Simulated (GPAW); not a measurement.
Al2Au: single point with PBE

Al2Au:

```xyz
3
Lattice="0.0000 3.0000 3.0000 3.0000 0.0000 3.0000 3.0000 3.0000 0.0000" Properties=species:S:1:pos:R:3 pbc="T T T"
Au    0.0000    0.0000    0.0000
Al    4.5000    4.5000    4.5000
Al    1.5000    1.5000    1.5000
```

- Program: GPAW 26.7.0
- Task: single point
- Functional: PBE
- Potentials or basis: GPAW PAW data sets (gpaw-data 1.2.1)
- Cutoff: 500 eV
- Basis: pw
- k mesh: 6 × 6 × 6
- Occupations: fermi-dirac, width 0.05 eV
- Spin: no spin polarisation

The pressure is 3.7 GPa. The band gap on the k mesh is none (metal or under the smearing width).

Levels at points of the mesh, in eV from the Fermi level:
| k point | band 5 | band 6 | band 7 | band 8 | band 9 | band 10 | band 11 | band 12 | band 13 | band 14 |
| --- | --- | --- | --- | --- | --- | --- | --- | --- | --- | --- |
| (0.00, 0.00, 0.00) | -5.57 | -5.57 | 2.43 | 3.05 | 3.05 | 3.05 | 4.01 | 4.01 | 4.01 | 5.93 |
| (0.50, 0.50, 0.00) | -5.68 | -5.26 | -4.91 | -2.01 | -2.01 | 1.36 | 2.20 | 7.90 | 9.92 | 9.92 |
| (0.50, 0.50, 0.50) | -5.44 | -5.44 | -5.34 | 0.47 | 0.47 | 3.46 | 3.72 | 3.91 | 3.91 | 9.05 |

It took 9.6 s on 1 thread of Arm Neoverse V2, on a shared host, peak memory 0.15 GiB.

Caveat: with these Cu and Au data sets, volumes or pressures lay over 1.5 % or 2 GPa off other programs in two to four cells of ten; the cutoff is short for stress and forces, so pressures can be off by a GPa or more. The run has no spin-orbit coupling, so splittings on Au are missing.
